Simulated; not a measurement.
# TaRu: energy landscapes, part 3 of 3

The task, for TaRu: compute the harmonic modes and freeze in mode 4 at growing amplitude.

DFT PBEsol, scalar-relativistic, plane waves, PAW. Earlier steps stand in the parts before.

## 9. x = 0.105 Å

Input file input.yaml:

```yaml
crystal:
  lattice:
    - [-3.139806798, 0.0, -3.139806798]
    - [0.0, -3.139806798, -3.139806798]
    - [-3.139806798, -3.139806798, 0.0]
  atoms:
    - { symbol: Ta, position: [0.25, 0.25, 0.25] }
    - { symbol: Ta, position: [0.75, 0.75, 0.75] }
    - { symbol: Ru, position: [-0.0096537434, -0.0096537434, -0.0096537434] }
    - { symbol: Ru, position: [0.5096537434, 0.5096537434, 0.5096537434] }
basis:
  ecutwfc: 420
kpoints:
  mp_grid: { grid: [16, 16, 16] }
hamiltonian:
  xc: pbesol
scf:
  occupations: { method: gaussian, width: 0.15 }
output:
  forces: true
  stress: true
  eigenvalues: true
```

Launch:

```bash
$ dft run input.yaml --threads 2 --pin off --max-ram 5120MiB --backend cpu --events-out ev --progress --plain --runs-dir out
```

The program printed, cut to the lines that bear on the results:

```text
Warning: RAYON_NUM_THREADS=2 ignored (pool sized by the plan → 2); use --threads N
[...]
Pseudopotentials: kind: paw
Pseudopotential: Ta, paw, valence charge 13, recommended cutoff 420 eV (normal), Ta.paw
Pseudopotential: Ru, paw, valence charge 16, recommended cutoff 420 eV (normal), Ru.paw
Functional definition: PBEsol
[...]
Crystal: 4 atoms, lattice volume = 61.907 Å³
[...]
--- Forces (eV/Å), atoms counted from 1 ---
  atom   1  Ta    -0.00000000    -0.00000000     0.00000000
  atom   2  Ta    -0.00000000    -0.00000000    -0.00000000
  atom   3  Ru    -0.39622510    -0.39622510    -0.39622510
  atom   4  Ru     0.39622510     0.39622510     0.39622510
[...]
--- Stress (GPa, compression-positive) ---
        1.336459       0.448634       0.448634
        0.448634       1.336459       0.448634
        0.448634       0.448634       1.336459
  P = ⅓ Tr σ = 1.3365 GPa (13.365 kbar)
--- Band table (eV; the first three rows and the last of 417) ---
[...]
```

Wall time 14 s (2 threads of AMD EPYC 7R43 (Zen 3), shared host); peak memory 0.88 GiB.

## 10. Point x = 0.075 Å

input.yaml: that of step 9 with these lines changed.

```diff
@@ -8,4 +8,4 @@
     - { symbol: Ta, position: [0.75, 0.75, 0.75] }
-    - { symbol: Ru, position: [-0.0096537434, -0.0096537434, -0.0096537434] }
-    - { symbol: Ru, position: [0.5096537434, 0.5096537434, 0.5096537434] }
+    - { symbol: Ru, position: [-0.006895531, -0.006895531, -0.006895531] }
+    - { symbol: Ru, position: [0.506895531, 0.506895531, 0.506895531] }
 basis:
@@ -22 +22,5 @@
   eigenvalues: true
+  write_density: true
+  write_potential: true
+  elf: true
+  volumetric_format: npy
```

Launch:

```bash
$ dft run input.yaml --threads 2 --pin off --max-ram 5120MiB --backend cpu --events-out ev --progress --plain --runs-dir out
```

The program printed:

```text
[... 31 lines left out ...]
SCF 1 converged in 6 iterations: F = -31247.046913 eV  dr2 = 6.72e-8
SCF converged after 6 iterations
Free energy (F): -31247.046913 eV
Harris-Foulkes:  -31247.046914 eV  (|F-HF|=4.20e-8)
Internal energy: -31246.986785 eV  (E = F + TS)
E sigma→0 (E₀):  -31247.016849 eV
Entropy (-TS):   -0.060129 eV (-15.032 meV/atom)
Fermi energy:    22.030448 eV
--- Per-component energies (eV) ---
  E_band       = -322.077279
  E_kinetic    = 1764.289909
  E_local      = -3797.733866  (includes V_loc(G=0)·N_el)
  E_nonlocal   = 724.849895
  E_hartree    = 1274.827308
  E_xc         = -814.443484
  E_vxc        = -886.954873  (∫ρ·V_xc dr)
  E_paw        = -23344.595369  (= ΣΔE_a)
  E_vpaw       = -676.190314  (= ΣTr[D̂ρ^β])
  E_aug_tail   = -0.000143  (compensation charges beyond the density's cutoff)
  E_ewald      = -7055.114920
  E_core_change = 0.933885  (= ΣΔE_core)
  E_smearing   = -0.060129  (= −TS)
  E_closure    = -0.000000  (closes the sum)
  Σ components = -31247.046913   (vs F -31247.046913, Δ=0.00e0)
--- Forces (eV/Å), atoms counted from 1 ---
  atom   1  Ta     0.00000000     0.00000000     0.00000000
  atom   2  Ta    -0.00000000     0.00000000     0.00000000
  atom   3  Ru    -0.21247721    -0.21247721    -0.21247721
  atom   4  Ru     0.21247721     0.21247721     0.21247721
  max |Σ_I F_I| component: 5.55e-17 eV/Å
--- Stress (GPa, compression-positive) ---
        0.704242       0.248623       0.248623
        0.248623       0.704242       0.248623
        0.248623       0.248623       0.704242
  P = ⅓ Tr σ = 0.7042 GPa (7.042 kbar)
--- Band table (eV; the first three rows and the last of 417) ---
  k-point 0: bands = ["-51.1019", "-51.0724", "-46.4602", "-46.4188", "-21.2010", "-21.2010", "-21.1974", "-21.1122", "-21.1071", "-21.1071", "-13.1282", "-13.1282", "-13.1276", "-12.8171", "-12.8171", "-12.8162", "13.0071", "15.8628", "15.8628", "18.1695", "18.1695", "18.2087", "18.9470", "18.9612", "18.9612", "19.5628", "19.6072", "19.6072", "21.7492", "21.7492", "23.0730", "23.0730", "26.2730", "26.2730", "26.3140"]
  k-point 1: bands = ["-51.1016", "-51.0727", "-46.4599", "-46.4192", "-21.2011", "-21.2005", "-21.1969", "-21.1129", "-21.1079", "-21.1070", "-13.1250", "-13.1245", "-13.1231", "-12.8226", "-12.8199", "-12.8192", "13.0753", "15.9057", "15.9062", "18.0229", "18.1444", "18.1770", "18.9646", "18.9741", "19.0222", "19.5453", "19.5846", "19.6585", "21.7771", "21.7811", "23.0498", "23.0501", "25.9039", "26.1861", "26.2182"]
  k-point 2: bands = ["-51.1006", "-51.0734", "-46.4590", "-46.4205", "-21.2010", "-21.1990", "-21.1953", "-21.1149", "-21.1101", "-21.1069", "-13.1156", "-13.1151", "-13.1091", "-12.8385", "-12.8284", "-12.8277", "13.2759", "16.0322", "16.0344", "17.7304", "18.0864", "18.1113", "18.9904", "18.9943", "19.0623", "19.4852", "19.5159", "19.8109", "21.8587", "21.8750", "22.9914", "22.9935", "25.0396", "25.9505", "25.9712"]
  k-point 416: bands = ["-51.0912", "-51.0810", "-46.4440", "-46.4390", "-21.1747", "-21.1747", "-21.1622", "-21.1429", "-21.1406", "-21.1406", "-12.9869", "-12.9732", "-12.9693", "-12.9693", "-12.9669", "-12.9669", "16.2092", "16.4308", "17.8447", "17.8447", "17.9407", "18.0746", "18.0746", "18.1565", "18.1565", "18.6382", "18.6383", "18.6383", "22.9262", "22.9262", "23.1713", "23.1713", "23.8381", "23.8381", "24.2622"]
```

Wall time 19 s (2 threads of AMD EPYC 7R43 (Zen 3), shared host); peak memory 0.87 GiB.

Axes a, b and c in the maps are those of this run's conventional cell (a, b, c = 4.440, 4.440, 10.877 Å).

Density in a lattice plane of the grid's cell (edges 4.44 and 10.88 Å, at 0.000 of the third edge), which holds Ta and Ru.

Ten even steps from ' ' (0.24 e/Å³) to '@' (10.09 e/Å³):
```
==::              ::
                    
                    
--::              ::
::==              ==
--::              ::
                    
                    
==::              ::
@@##..          ..##
**--              --
                    
                    
--::              ::
::==              ==
--::              ::
                    
                    
**--              --
@@##..          ..##
```
Columns run along the first of these edges and rows up along the second, over one cell in 10 and 20 even steps from the bottom left corner. Atoms in the plane (fractional): Ta at (1.00, 0.75), Ta at (1.00, 0.25), Ru at (1.00, 0.01), Ru at (1.00, 0.49).

ELF in the same plane.

Values, 12 rows by 6 columns:
```
0.37 0.26 0.36 0.24 0.36 0.26
0.39 0.18 0.40 0.30 0.40 0.18
0.03 0.65 0.37 0.35 0.37 0.65
0.38 0.18 0.40 0.30 0.40 0.18
0.37 0.26 0.36 0.24 0.36 0.26
0.19 0.56 0.40 0.33 0.40 0.56
0.49 0.25 0.37 0.25 0.37 0.25
0.40 0.19 0.40 0.33 0.40 0.19
0.03 0.66 0.36 0.36 0.36 0.66
0.41 0.19 0.40 0.32 0.40 0.19
0.49 0.26 0.37 0.25 0.37 0.26
0.18 0.56 0.40 0.33 0.40 0.56
```
Columns run along the first of these edges and rows up along the second, over one cell in 6 and 12 even steps from the bottom left corner. Atoms in the plane (fractional): Ta at (1.00, 0.75), Ta at (1.00, 0.25), Ru at (1.00, 0.01), Ru at (1.00, 0.49).

Both are smooth fields of the valence electrons: close to the nuclei they are not physical.

## 11. x = 0.045 Å

Input file input.yaml:

```yaml
crystal:
  lattice:
    - [-3.139806798, 0.0, -3.139806798]
    - [0.0, -3.139806798, -3.139806798]
    - [-3.139806798, -3.139806798, 0.0]
  atoms:
    - { symbol: Ta, position: [0.25, 0.25, 0.25] }
    - { symbol: Ta, position: [0.75, 0.75, 0.75] }
    - { symbol: Ru, position: [-0.0041373186, -0.0041373186, -0.0041373186] }
    - { symbol: Ru, position: [0.5041373186, 0.5041373186, 0.5041373186] }
basis:
  ecutwfc: 420
kpoints:
  mp_grid: { grid: [16, 16, 16] }
hamiltonian:
  xc: pbesol
scf:
  occupations: { method: gaussian, width: 0.15 }
output:
  forces: true
  stress: true
  eigenvalues: true
```

Launch:

```bash
$ dft run input.yaml --threads 2 --pin off --max-ram 5120MiB --backend cpu --events-out ev --progress --plain --runs-dir out
```

The program printed, cut to the lines that bear on the results:

```text
Warning: RAYON_NUM_THREADS=2 ignored (pool sized by the plan → 2); use --threads N
[...]
[... 4 set-up lines as earlier in the session ...]
[...]
Crystal: 4 atoms, lattice volume = 61.907 Å³
[...]
--- Forces (eV/Å), atoms counted from 1 ---
  atom   1  Ta    -0.00000000    -0.00000000    -0.00000000
  atom   2  Ta    -0.00000000     0.00000000    -0.00000000
  atom   3  Ru    -0.08952588    -0.08952588    -0.08952588
  atom   4  Ru     0.08952588     0.08952588     0.08952588
[...]
--- Stress (GPa, compression-positive) ---
        0.285743       0.089182       0.089182
        0.089182       0.285743       0.089182
        0.089182       0.089182       0.285743
  P = ⅓ Tr σ = 0.2857 GPa (2.857 kbar)
--- Band table (eV; the first three rows and the last of 417) ---
[...]
```

Run time: 15 s. Hardware: 2 threads of AMD EPYC 7R43 (Zen 3), shared host; peak memory 0.88 GiB.

## 12. Point x = 0.015 Å

input.yaml: that of step 11 with these lines changed.

```diff
@@ -8,4 +8,4 @@
     - { symbol: Ta, position: [0.75, 0.75, 0.75] }
-    - { symbol: Ru, position: [-0.0041373186, -0.0041373186, -0.0041373186] }
-    - { symbol: Ru, position: [0.5041373186, 0.5041373186, 0.5041373186] }
+    - { symbol: Ru, position: [-0.0013791062, -0.0013791062, -0.0013791062] }
+    - { symbol: Ru, position: [0.5013791062, 0.5013791062, 0.5013791062] }
 basis:
```

Launch:

```bash
$ dft run input.yaml --threads 2 --pin off --max-ram 5120MiB --backend cpu --events-out ev --progress --plain --runs-dir out
```

The program printed, cut to the lines that bear on the results:

```text
Warning: RAYON_NUM_THREADS=2 ignored (pool sized by the plan → 2); use --threads N
[...]
[... 4 set-up lines as earlier in the session ...]
[...]
Crystal: 4 atoms, lattice volume = 61.907 Å³
[...]
--- Forces (eV/Å), atoms counted from 1 ---
  atom   1  Ta    -0.00000000     0.00000000    -0.00000000
  atom   2  Ta    -0.00000000     0.00000000    -0.00000000
  atom   3  Ru    -0.02359296    -0.02359296    -0.02359296
  atom   4  Ru     0.02359296     0.02359296     0.02359296
[...]
--- Stress (GPa, compression-positive) ---
        0.070299       0.009410       0.009410
        0.009410       0.070299       0.009410
        0.009410       0.009410       0.070299
  P = ⅓ Tr σ = 0.0703 GPa (0.703 kbar)
--- Band table (eV; the first three rows and the last of 417) ---
[...]
```

Run time: 15 s. Hardware: 2 threads of AMD EPYC 7R43 (Zen 3), shared host; peak memory 0.89 GiB.

## 13. Results of the scan

All points in order; energies are free energies above the reference cell:

```
 x (Å)  ΔE (meV/cell)  force along the mode (eV/Å)  pressure (GPa)
-0.120           75.8                        1.749             1.7
-0.060           12.1                        0.494             0.5
 0.000            0.0                        0.000             0.0
 0.015            0.6                       -0.082             0.1
 0.030            2.5                       -0.179             0.2
 0.045            6.1                       -0.310             0.3
 0.075           21.2                       -0.736             0.7
 0.090           34.4                       -1.032             1.0
 0.105           52.4                       -1.372             1.3
```

Not run, since symmetry makes them alike: 0.120 repeats -0.120, -0.090 repeats 0.090, 0.060 repeats -0.060, -0.030 repeats 0.030. Energy, pressure and gap are the same there.

## 14. What came out

The summary covers parts 1 to 3.

```
                                                               quantity                  value
                                                                  modes  12 from 0 to 143 cm⁻¹
                   harmonic wavenumber of the mode (frozen normal mode)                85 cm⁻¹
the same from the force at an amplitude of 0.015 Å (frozen normal mode)                86 cm⁻¹
```

In words: Normal modes: the cell is stable against its own zone-centre modes, which says nothing of other wave vectors. Frozen normal mode: the force at the smallest amplitude gives 86 cm⁻¹ against 85 cm⁻¹ from the phonon run, so the curve is close to a parabola there. No sampled point lies below the undisturbed cell. The runs treat Ta without spin-orbit coupling.
